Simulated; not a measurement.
# Ag: stress in a strained cell

Aim: deform Ag (equal xx and yy strain of +3 %) and compute stress, forces and field gradients with LAPW, PAW and all-electron datasets made for the crystal.

Method: DFT PBE, scalar-relativistic.

## Step 1: Starting point

Symmetry: P6_3/mmc, No. 194, hexagonal system. Conventional cell: a = 2.886 Å, b = 2.886 Å, c = 10.000 Å, α = 90.00°, β = 90.00°, γ = 120.00°. Ag (site symmetry -6m2) is surrounded by 12 Ag at 2.89 to 3.00 Å. Around Ag (site symmetry -3m) lie 12 Ag at 2.89 to 3.00 Å.

Coordinates:

```xyz
4
Lattice="2.8862 0.0000 0.0000 -1.4431 2.4995 0.0000 0.0000 0.0000 10.0000" Properties=species:S:1:pos:R:3 pbc="T T T"
Ag    0.0000    1.6663    2.5000
Ag    1.4431    0.8332    7.5000
Ag    0.0000    0.0000    0.0000
Ag    0.0000    0.0000    5.0000
```

Atoms are numbered in the order of the input: Ag1, Ag2, Ag3, Ag4.

## Step 2: After the deformation

Space group P6_3/mmc before, P6_3/mmc after.

## Step 3: Full-potential LAPW

input.yaml reads:

```yaml
crystal:
  lattice:
    - [2.9727848759, 0.0, 0.0]
    - [-1.4863924379, 2.5745072226, 0.0]
    - [0.0, 0.0, 10.0]
  atoms:
    - { symbol: Ag, position: [0.3333333333, 0.6666666667, 0.25] }
    - { symbol: Ag, position: [0.6666666667, 0.3333333333, 0.75] }
    - { symbol: Ag, position: [0.0, 0.0, 0.0] }
    - { symbol: Ag, position: [0.0, 0.0, 0.5] }
kpoints:
  mp_grid: { grid: [14, 14, 4] }
  band_path:
    path:
      - [0.0, 0.0, 0.0]
      - [0.5, 0.0, 0.0]
      - [0.3333333333, 0.3333333333, 0.0]
      - [0.0, 0.0, 0.0]
      - [0.0, 0.0, 0.5]
      - [0.5, 0.0, 0.5]
      - [0.3333333333, 0.3333333333, 0.5]
      - [0.0, 0.0, 0.5]
      - [0.5, 0.0, 0.5]
    npoints: 5
scf:
  occupations: { method: fermi_dirac, width: 0.08 }
hamiltonian:
  xc: pbe
  pseudopotentials: { kind: all_electron, lapw: { basis_error: 0.0005 } }
output:
  forces: true
  stress: true
  eigenvalues: true
```

Command:

```console
> dft run input.yaml --threads 1 --pin off --max-ram 4096MiB --backend cpu --events-out ev --progress --plain --runs-dir out
```

The log of the run:

```text
LAPW: plane waves up to 7.968 Å⁻¹, error target 5.0e-4 eV per atom; small_component_spin mean_spin; Ag in spheres of 1.486 Å, 19 of its electrons in bands, Dirac shells []
Engine: dft
Pseudopotentials: kind: all_electron
Pseudopotential: Ag, LAPW, valence charge 19, Koelling and Harmon's equation, gaussian nucleus
Functional definition: PBE
  parameter kappa = 0.804
  parameter beta = 0.06672455060314922
  exchange = pbe_x(kappa = kappa, mu = beta*pi^2/3)
  correlation = pbe_c(beta = beta)
Crystal: 4 atoms, lattice volume = 76.535 Å³
Basis set: ecut = 241.86995946235794 eV, 673 PW (Γ), exchange–correlation at level 2
Bands: 46, of which v1, the nominal top of the filled ones, is band 38 counted from 1 (37 counted from 0)
Symmetry: 24 space group operations
Space group: P63/mmc (ITA 194), of the structure as read, at distance tolerance 4.2e-5 Å
k-points: 72 of 784
Non-local potential: Ag, projectors of the file, none
Initial density: superposition of atomic densities (chi_scale 0.1, normalization cell)
Initial wavefunctions: plane waves of lowest kinetic energy (no species holds an atomic orbital)
Functional: x = pbe(κ = 0.804, μ = 0.2195149727645171), c = pbe(β = 0.06672455060314922)
iter 1 solved again at ethr=1.88e-4 eV; its pass at ethr=1.00e-1 eV (dr2=1.43e-1 eV) is discarded
SCF iter   1: F=—  HF=-578625.920896 eV  |F-HF|=—  |Δ(HF+E_count)|=         —  Δρ=1.70e-2  dr2=1.45e-1  ethr=1.88e-4  ⟨swp⟩=3.0  Hψ=22755  notcnv=0
preconditioner: auto → Kerker (q_TF=auto, 2.725 Å⁻¹)  [metal: Δε(μ)=0.068 eV  Ē_g=9.977 eV  σ=0.080 eV  W_gap=0.21  n_scr=26 (ndim 8)  ℏωp=28.2 eV  f_vac=0.000  D(μ)=1.46/eV (n_scr^D=4)]
iter 2 solved again at ethr=8.54e-6 eV; its pass at ethr=1.88e-4 eV (dr2=6.49e-3 eV) is discarded
SCF iter   2: F=—  HF=-578625.294496 eV  |F-HF|=—  |Δ(HF+E_count)|=   6.26e-1  Δρ=2.85e-3  dr2=6.50e-3  ethr=8.54e-6  ⟨swp⟩=2.0  Hψ=18418  notcnv=0
SCF iter   3: F=—  HF=-578625.110669 eV  |F-HF|=—  |Δ(HF+E_count)|=   1.84e-1  Δρ=4.99e-3  dr2=1.68e-2  ethr=8.54e-6  ⟨swp⟩=3.0  Hψ=11291  notcnv=0
SCF iter   4: F=—  HF=-578625.105811 eV  |F-HF|=—  |Δ(HF+E_count)|=   4.86e-3  Δρ=2.15e-3  dr2=4.05e-3  ethr=8.54e-6  ⟨swp⟩=2.0  Hψ=9674  notcnv=0
SCF iter   5: F=—  HF=-578625.106934 eV  |F-HF|=—  |Δ(HF+E_count)|=   1.12e-3  Δρ=5.26e-4  dr2=2.66e-4  ethr=5.33e-6  ⟨swp⟩=2.0  Hψ=9676  notcnv=0
SCF iter   6: F=—  HF=-578625.107116 eV  |F-HF|=—  |Δ(HF+E_count)|=   1.82e-4  Δρ=2.07e-4  dr2=7.37e-5  ethr=3.50e-7  ⟨swp⟩=2.4  Hψ=9723  notcnv=0
SCF iter   7: F=—  HF=-578625.106961 eV  |F-HF|=—  |Δ(HF+E_count)|=   1.56e-4  Δρ=7.97e-5  dr2=3.70e-6  ethr=9.70e-8  ⟨swp⟩=2.1  Hψ=9682  notcnv=0
SCF iter   8: F=—  HF=-578625.106964 eV  |F-HF|=—  |Δ(HF+E_count)|=   3.42e-6  Δρ=1.75e-5  dr2=2.58e-7  ethr=4.87e-9  ⟨swp⟩=2.5  Hψ=9743  notcnv=0
SCF iter   9: F=-578625.106964 eV  HF=-578625.106964 eV  |F-HF|=1.18e-8  |Δ(HF+E_count)|=   1.76e-8  Δρ=4.05e-6  dr2=1.42e-8  ethr=3.39e-10  ⟨swp⟩=2.7  Hψ=9754  notcnv=0
SCF 1 converged in 9 iterations: F = -578625.106964 eV  dr2 = 1.42e-8
NSCF: frozen V_eff on 41 k-points
SCF converged after 9 iterations
Free energy (F): -578625.106964 eV
Harris-Foulkes:  -578625.106964 eV  (|F-HF|=1.18e-8)
Internal energy: -578625.080587 eV  (E = F + TS)
E sigma→0 (E₀):  -578625.093776 eV
Entropy (-TS):   -0.026377 eV (-6.594 meV/atom)
Fermi energy:    16.162822 eV
--- Per-component energies (eV) ---
  E_band       = -1002.575371
  E_kinetic    = 604983.070436
  E_xc         = -16264.549354
  E_electrostatic = -1167343.601670  (all electrons and nuclei)
  E_smearing   = -0.026377  (= −TS)
  E_closure    = 0.000000  (closes the sum)
  E_atoms      = -578614.338189  (free atoms, spherical and without spin; not in F)
  Σ components = -578625.106964   (vs F -578625.106964, Δ=0.00e0)
  Basis errors (estimates in eV, not in F): energy 1.1e-4 per atom: plane waves 1.0e-4 (5.3e-5 summed), levels above the bands 2.1e-44, relativity 1.9e-8, radial functions 3.9e-6, core shells 2.1e-7; eigenvalues (radial functions only) 1.7e-6; not estimated: angular momenta, meshes, grids; target (lapw.basis_error) 5.0e-4; muffin-tin radii Ag 1.486 Å
--- Forces (eV/Å), atoms counted from 1 ---
  atom   1  Ag    -0.00000000    -0.00000000     0.00000000
  atom   2  Ag     0.00000000     0.00000000     0.00000000
  atom   3  Ag     0.00000000     0.00000000     0.00000000
  atom   4  Ag    -0.00000000     0.00000000     0.00000000
  max |Σ_I F_I| component: 1.16e-18 eV/Å
--- Stress (GPa, compression-positive) ---
       -4.307581      -0.000000       0.000000
       -0.000000      -4.307581       0.000000
        0.000000       0.000000      -6.286006
  P = ⅓ Tr σ = -4.9671 GPa (-49.671 kbar)
--- Band table (eV; the first three rows and the last of 72) ---
  k-point 0: bands = ["-75.5029", "-75.5000", "-75.4970", "-75.4941", "-39.0176", "-38.9726", "-38.9698", "-38.9362", "-38.9362", "-38.9309", "-38.9309", "-38.9278", "-38.9278", "-38.9245", "-38.9226", "-38.9226", "9.2072", "10.3908", "10.3925", "10.4338", "11.6743", "11.7865", "11.7865", "11.8041", "11.8041", "11.9347", "11.9347", "11.9682", "11.9682", "12.0048", "12.0090", "12.5123", "12.5123", "12.7769", "12.7769", "12.9098", "12.9098", "13.2150", "13.2150", "15.8882", "18.8278", "25.8707", "25.8780", "31.4360", "31.5817", "32.3939"]
  k-point 1: bands = ["-75.5026", "-75.5007", "-75.4963", "-75.4944", "-39.0141", "-38.9890", "-38.9533", "-38.9357", "-38.9357", "-38.9323", "-38.9323", "-38.9281", "-38.9264", "-38.9264", "-38.9231", "-38.9231", "9.3128", "10.0380", "10.4506", "10.5074", "11.6592", "11.6807", "11.8012", "11.8012", "11.8198", "11.8198", "11.9148", "11.9148", "11.9452", "11.9452", "12.5448", "12.5448", "12.7138", "12.7138", "12.7860", "12.9847", "12.9847", "13.1831", "13.1831", "15.1384", "19.7664", "23.6594", "28.1173", "31.4963", "31.5037", "31.9499"]
  k-point 2: bands = ["-75.5018", "-75.5018", "-75.4952", "-75.4952", "-39.0040", "-39.0040", "-38.9382", "-38.9382", "-38.9343", "-38.9343", "-38.9343", "-38.9343", "-38.9244", "-38.9244", "-38.9244", "-38.9244", "9.6135", "9.6135", "10.4899", "10.4899", "11.6339", "11.6339", "11.8319", "11.8319", "11.8319", "11.8319", "11.9026", "11.9026", "11.9026", "11.9026", "12.6221", "12.6221", "12.6221", "12.6221", "13.0971", "13.0971", "13.0971", "13.0971", "13.8990", "13.8990", "21.5756", "21.5756", "30.1998", "30.1998", "31.6504", "31.6504"]
  k-point 71: bands = ["-75.4917", "-75.4917", "-75.4887", "-75.4887", "-39.0076", "-39.0076", "-39.0004", "-39.0004", "-38.9911", "-38.9911", "-38.9819", "-38.9819", "-38.9543", "-38.9543", "-38.9491", "-38.9491", "10.9894", "10.9894", "11.2249", "11.2249", "11.3847", "11.3847", "11.5620", "11.5620", "11.9066", "11.9066", "11.9261", "11.9261", "12.3628", "12.3628", "12.6575", "12.6575", "13.1056", "13.1056", "13.2279", "13.2279", "18.9454", "18.9454", "19.2075", "19.2075", "20.7968", "20.7968", "22.1441", "22.1441", "22.8944", "22.8944"]
```

Wall time 55 s (1 thread of Intel Xeon Platinum 8488C (Sapphire Rapids), shared host); peak memory 0.72 GiB.

This run gives: pressure -4.97 GPa; no gap.

## Step 4: PAW on the default files

input.yaml reads:

```yaml
crystal:
  lattice:
    - [2.9727848759, 0.0, 0.0]
    - [-1.4863924379, 2.5745072226, 0.0]
    - [0.0, 0.0, 10.0]
  atoms:
    - { symbol: Ag, position: [0.3333333333, 0.6666666667, 0.25] }
    - { symbol: Ag, position: [0.6666666667, 0.3333333333, 0.75] }
    - { symbol: Ag, position: [0.0, 0.0, 0.0] }
    - { symbol: Ag, position: [0.0, 0.0, 0.5] }
kpoints:
  mp_grid: { grid: [14, 14, 4] }
scf:
  occupations: { method: fermi_dirac, width: 0.08 }
hamiltonian:
  xc: pbe
  pseudopotentials: { kind: paw }
output:
  forces: true
  stress: true
  eigenvalues: true
  efg: { contact_densities: true }
```

Command:

```console
> dft run input.yaml --threads 1 --pin off --max-ram 4096MiB --backend cpu --events-out ev --progress --plain --runs-dir out
```

The log of the run:

```text
Ag: output.efg is read without spin–orbit coupling, which moves field gradients at and beside such atoms by some per cent and up to a factor of two; PAW files take it under magnetization.noncollinear and magnetization.spin_orbit
Engine: dft
Pseudopotentials: kind: paw
Pseudopotential: Ag, paw, valence charge 19, recommended cutoff 420 eV (normal)
Functional definition: PBE
  parameter kappa = 0.804
  parameter beta = 0.06672455060314922
  exchange = pbe_x(kappa = kappa, mu = beta*pi^2/3)
  correlation = pbe_c(beta = beta)
Crystal: 4 atoms, lattice volume = 76.535 Å³
Basis set: ecut = 420 eV, 1473 PW (Γ), exchange–correlation on 40×40×144 points (8 copies of the dense FFT grid, shifted against one another)
Bands: 46, of which v1, the nominal top of the filled ones, is band 38 counted from 1 (37 counted from 0)
Symmetry: 24 space group operations
Space group: P63/mmc (ITA 194), of the structure as read, at distance tolerance 4.2e-5 Å
k-points: 72 of 784
Non-local potential: Ag, projectors of the file, l = 0: 3, l = 1: 2, l = 2: 2, l = 3: 1
PAW form: soft (Blöchl's): semilocal exchange-correlation on the pseudo side does not see the compensation charge
PAW one-centre angular grid: Ag, 590 points (default); XC on 64 Gauss nodes
Initial density: superposition of atomic densities (neutral atoms: chi_scale 0, normalization atom), corrected by the library's trained network
Initial wavefunctions: pseudopotential atomic-orbital guess
Functional: x = pbe(κ = 0.804, μ = 0.2195149727645171), c = pbe(β = 0.06672455060314922)
SCF iter   1: F=—  HF=-30362.116934 eV  |F-HF|=—  |Δ(HF+E_count)|=         —  Δρ=8.95e-4  dr2=2.42e-4  ethr=1.77e-3  ⟨swp⟩=5.4  Hψ=10525  notcnv=0  defer=85
preconditioner: auto → Kerker (q_TF=auto, 2.725 Å⁻¹)  [metal: Δε(μ)=0.075 eV  Ē_g=10.464 eV  σ=0.080 eV  W_gap=0.23  n_scr=26 (ndim 8)  ℏωp=28.2 eV  f_vac=0.000  D(μ)=1.25/eV (n_scr^D=4)]
SCF iter   2: F=—  HF=-30362.118455 eV  |F-HF|=—  |Δ(HF+E_count)|=   1.52e-3  Δρ=5.20e-4  dr2=9.01e-5  ethr=3.19e-7  ⟨swp⟩=2.8  Hψ=7187  notcnv=0  defer=92
SCF iter   3: F=—  HF=-30362.118610 eV  |F-HF|=—  |Δ(HF+E_count)|=   1.55e-4  Δρ=1.05e-4  dr2=1.20e-5  ethr=1.18e-7  ⟨swp⟩=2.0  Hψ=4748  notcnv=0  defer=92
SCF iter   4: F=—  HF=-30362.118611 eV  |F-HF|=—  |Δ(HF+E_count)|=   8.80e-7  Δρ=3.94e-5  dr2=1.60e-6  ethr=1.58e-8  ⟨swp⟩=2.1  Hψ=4698  notcnv=0  defer=92
SCF iter   5: F=—  HF=-30362.118611 eV  |F-HF|=—  |Δ(HF+E_count)|=   7.89e-8  Δρ=1.19e-5  dr2=2.28e-7  ethr=2.11e-9  ⟨swp⟩=2.3  Hψ=4852  notcnv=0  defer=92
SCF iter   6: F=-30362.118611 eV  HF=-30362.118611 eV  |F-HF|=1.01e-8  |Δ(HF+E_count)|=   3.92e-8  Δρ=5.52e-6  dr2=2.25e-8  ethr=1.32e-10  ⟨swp⟩=8.8  Hψ=13155  notcnv=0
SCF 1 converged in 6 iterations: F = -30362.118611 eV  dr2 = 2.25e-8
SCF converged after 6 iterations
Free energy (F): -30362.118611 eV
Harris-Foulkes:  -30362.118611 eV  (|F-HF|=1.01e-8)
Internal energy: -30362.092226 eV  (E = F + TS)
E sigma→0 (E₀):  -30362.105418 eV
Entropy (-TS):   -0.026385 eV (-6.596 meV/atom)
Fermi energy:    14.880646 eV
--- Per-component energies (eV) ---
  E_band       = -1099.872533
  E_kinetic    = 2105.183418
  E_local      = -9491.899563  (includes V_loc(G=0)·N_el)
  E_nonlocal   = 321.358163
  E_hartree    = 4274.619526
  E_xc         = -736.855332
  E_vxc        = -935.937359  (∫ρ·V_xc dr)
  E_paw        = -15609.082372  (= ΣΔE_a)
  E_vpaw       = -1647.827774  (= ΣTr[D̂ρ^β])
  E_aug_tail   = 0.001225  (compensation charges beyond the density's cutoff)
  E_ewald      = -11225.417290
  E_smearing   = -0.026385  (= −TS)
  E_closure    = 0.000000  (closes the sum)
  Σ components = -30362.118611   (vs F -30362.118611, Δ=0.00e0)
--- Forces (eV/Å), atoms counted from 1 ---
  atom   1  Ag    -0.00000000    -0.00000000     0.00000000
  atom   2  Ag     0.00000000     0.00000000     0.00000000
  atom   3  Ag     0.00000000     0.00000000     0.00000000
  atom   4  Ag     0.00000000    -0.00000000     0.00000000
  max |Σ_I F_I| component: 4.63e-18 eV/Å
--- Stress (GPa, compression-positive) ---
       -4.306250      -0.000000       0.000000
       -0.000000      -4.306250       0.000000
        0.000000       0.000000      -6.288846
  P = ⅓ Tr σ = -4.9671 GPa (-49.671 kbar)
--- PAW observables at the nuclei: V_zz in 10²¹ V/m², potentials from the cell's mean, atoms counted from 1 ---
  atom   1  Ag V_zz =    +0.425211   η = 0.0000   by run symmetry: allowed
            electrostatic potential = -7480.741530 V   contact ρ = 948407.095985 e/Å³
  atom   2  Ag V_zz =    +0.425211   η = 0.0000   by run symmetry: allowed
            electrostatic potential = -7480.741530 V   contact ρ = 948407.095985 e/Å³
  atom   3  Ag V_zz =    +0.341434   η = 0.0000   by run symmetry: allowed
            electrostatic potential = -7480.738312 V   contact ρ = 948407.176629 e/Å³
  atom   4  Ag V_zz =    +0.341434   η = 0.0000   by run symmetry: allowed
            electrostatic potential = -7480.738312 V   contact ρ = 948407.176629 e/Å³
--- Band table (eV; the first three rows and the last of 72) ---
  k-point 0: bands = ["-76.7795", "-76.7766", "-76.7737", "-76.7708", "-40.2971", "-40.2521", "-40.2494", "-40.2161", "-40.2161", "-40.2109", "-40.2109", "-40.2078", "-40.2078", "-40.2040", "-40.2026", "-40.2026", "7.9252", "9.1093", "9.1109", "9.1527", "10.3934", "10.5052", "10.5052", "10.5229", "10.5229", "10.6534", "10.6534", "10.6870", "10.6870", "10.7236", "10.7278", "11.2314", "11.2314", "11.4961", "11.4961", "11.6288", "11.6288", "11.9340", "11.9340", "14.6056", "17.5463", "24.5895", "24.5968", "30.1599", "30.3064", "31.1165"]
  k-point 1: bands = ["-76.7792", "-76.7773", "-76.7730", "-76.7711", "-40.2936", "-40.2685", "-40.2328", "-40.2157", "-40.2157", "-40.2123", "-40.2123", "-40.2076", "-40.2064", "-40.2064", "-40.2030", "-40.2030", "8.0308", "8.7562", "9.1696", "9.2261", "10.3783", "10.3998", "10.5200", "10.5200", "10.5385", "10.5385", "10.6335", "10.6335", "10.6640", "10.6640", "11.2639", "11.2639", "11.4329", "11.4329", "11.5044", "11.7038", "11.7038", "11.9021", "11.9021", "13.8560", "18.4846", "22.3777", "26.8370", "30.2205", "30.2275", "30.6726"]
  k-point 2: bands = ["-76.7784", "-76.7784", "-76.7719", "-76.7719", "-40.2835", "-40.2835", "-40.2177", "-40.2177", "-40.2143", "-40.2143", "-40.2143", "-40.2143", "-40.2044", "-40.2044", "-40.2044", "-40.2044", "8.3315", "8.3315", "9.2088", "9.2088", "10.3531", "10.3531", "10.5506", "10.5506", "10.5506", "10.5506", "10.6214", "10.6214", "10.6214", "10.6214", "11.3412", "11.3412", "11.3412", "11.3412", "11.8161", "11.8161", "11.8161", "11.8161", "12.6171", "12.6171", "20.2937", "20.2937", "28.9211", "28.9211", "30.3740", "30.3740"]
  k-point 71: bands = ["-76.7684", "-76.7684", "-76.7653", "-76.7653", "-40.2876", "-40.2876", "-40.2804", "-40.2804", "-40.2711", "-40.2711", "-40.2618", "-40.2618", "-40.2339", "-40.2339", "-40.2287", "-40.2287", "9.7087", "9.7087", "9.9439", "9.9439", "10.1035", "10.1035", "10.2810", "10.2810", "10.6255", "10.6255", "10.6450", "10.6450", "11.0817", "11.0817", "11.3766", "11.3766", "11.8246", "11.8246", "11.9469", "11.9469", "17.6630", "17.6630", "17.9257", "17.9257", "19.5150", "19.5150", "20.8621", "20.8621", "21.6127", "21.6127"]
```

Run time: 7.8 s. Hardware: 1 thread of Intel Xeon Platinum 8488C (Sapphire Rapids), shared host; peak memory 0.51 GiB.

Result: pressure -4.97 GPa; no gap; Vzz Ag1 0.43 (η = 0.00), Ag3 0.34 (η = 0.00) (10²¹ V/m²).

(Continued in part 2 of 2.)
